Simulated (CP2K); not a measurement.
The system is CdPbS2.

```xyz
4
Lattice="4.0916 0.0000 0.0000 0.0000 4.0916 0.0000 0.0000 0.0000 5.7944" Properties=species:S:1:pos:R:3 pbc="T T T"
Pb    2.0458    2.0458    2.8972
Cd    0.0000    0.0000    0.0000
S     2.0458    2.0458    0.0000
S     0.0000    0.0000    2.8972
```

The cell comes from a database or a generator and needn't be the stable form of this composition.

* Program: CP2K 2026.2
* Task: single point
* Functional: PBEsol
* Potentials or basis: POTENTIAL_UZH Pb GTH-PBE-q4, Cd GTH-PBE-q12, S GTH-PBE-q6; TZVP-MOLOPT-PBE-GTH basis
* Density cutoff: 6123 eV
* k mesh: 7 × 7 × 5
* Occupations: fermi-dirac, width 0.05 eV
* Spin: no spin polarisation

On this cell: pressure -2.1 GPa; largest force under 0.003 eV/Å; band gap on the k mesh none (metal or under the smearing width).

The same run follows on a disturbed copy (atoms moved at random, drawn with an rms of 0.05 Å):

```
Pb Cd S
1.0
     4.09158    0.00000    0.00000
     0.00000    4.09158    0.00000
     0.00000    0.00000    5.79443
Pb Cd S
1 1 2
Direct
  0.49742 0.49649 0.50542
  0.99755 0.00256 0.00431
  0.49420 0.50344 0.99769
  0.00320 0.99259 0.49949
```

What changes?

The energy (extrapolated to zero smearing) moves by +1.0 meV/atom; pressure -2.0 GPa; largest force 0.127 eV/Å; band gap on the k mesh none (metal or under the smearing width).

Forces on the atoms (eV/Å):
```
Pb   0.050 -0.021 -0.114
Cd   0.006 -0.010  0.019
S    0.016 -0.028  0.104
S   -0.070  0.056 -0.013
```

Stress tensor (GPa, compression positive):
```
-1.96 -0.02 -0.01
-0.02 -1.96  0.01
-0.01  0.01 -2.13
```

Caveats: the potentials were made for another functional, which shifts forces and pressure; the basis of atomic orbitals isn't converged, which shifts pressures, moduli and gaps.

Of two timed runs behind this (PBEsol single point; inputs of 4 atoms), the shorter needed 13 s of wall time and the longer 19 s, on 3 MPI ranks of Arm Neoverse V2. Launch command: `OMP_NUM_THREADS=1 mpirun -n 3 cp2k.psmp -i cdpbs2_scf.inp -o cdpbs2_scf.out`. The hosts were shared with other jobs, which can slow a run.
